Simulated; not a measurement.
# GaSb: the cost of one run

Method: DFT PBE, scalar-relativistic, plane waves, PAW.

## (1) The system as given

Symmetry: P6_3mc, No. 186, hexagonal system. Conventional cell: a = 4.321 Å, b = 4.321 Å, c = 7.133 Å, α = 90.00°, β = 90.00°, γ = 120.00°. Around Ga (site symmetry 3m) lie 4 Sb at 2.65 to 2.66 Å. Sb (site symmetry 3m) is surrounded by 4 Ga at 2.65 to 2.66 Å.

Structure file:

```cif
data_structure
_symmetry_space_group_name_H-M 'P 1'
_symmetry_Int_Tables_number 1
_cell_length_a 4.3205
_cell_length_b 4.3205
_cell_length_c 7.1330
_cell_angle_alpha 90.000
_cell_angle_beta 90.000
_cell_angle_gamma 120.000
_cell_volume 115.31
loop_
_atom_site_label
_atom_site_type_symbol
_atom_site_fract_x
_atom_site_fract_y
_atom_site_fract_z
_atom_site_occupancy
Ga1 Ga 0.66667 0.33333 0.50068 1
Ga2 Ga 0.33333 0.66667 0.00068 1
Sb1 Sb 0.66667 0.33333 0.87422 1
Sb2 Sb 0.33333 0.66667 0.37422 1
```

The start is a polymorph listed in a database, not an invented cell.

## (2) A first look at the guess

input.yaml reads:

```yaml
crystal:
  lattice:
    - [4.32051897, 0.0, 0.0]
    - [-2.16025949, 3.74167919, 0.0]
    - [0.0, 0.0, 7.13296556]
  atoms:
    - { symbol: Ga, position: [0.66666667, 0.33333333, 0.50068307] }
    - { symbol: Ga, position: [0.33333333, 0.66666667, 0.00068307] }
    - { symbol: Sb, position: [0.66666667, 0.33333333, 0.87421691] }
    - { symbol: Sb, position: [0.33333333, 0.66666667, 0.37421691] }
basis:
  ecutwfc: 420
kpoints:
  mp_grid: { grid: [6, 6, 4] }
hamiltonian:
  xc: pbe
scf:
  occupations: { method: gaussian, width: 0.1 }
  lower_state_search: "off"
output:
  forces: true
  stress: true
  eigenvalues: true
```

The run is started by

```console
$ dft run input.yaml --threads 1 --pin off --max-ram 2560MiB --backend cpu --events-out ev --progress --plain --runs-dir out
```

Q: Estimate wall time and peak memory on 1 thread of Intel Xeon at 2.70GHz, shared host.

About 11 s, with a peak of 0.38 GiB.
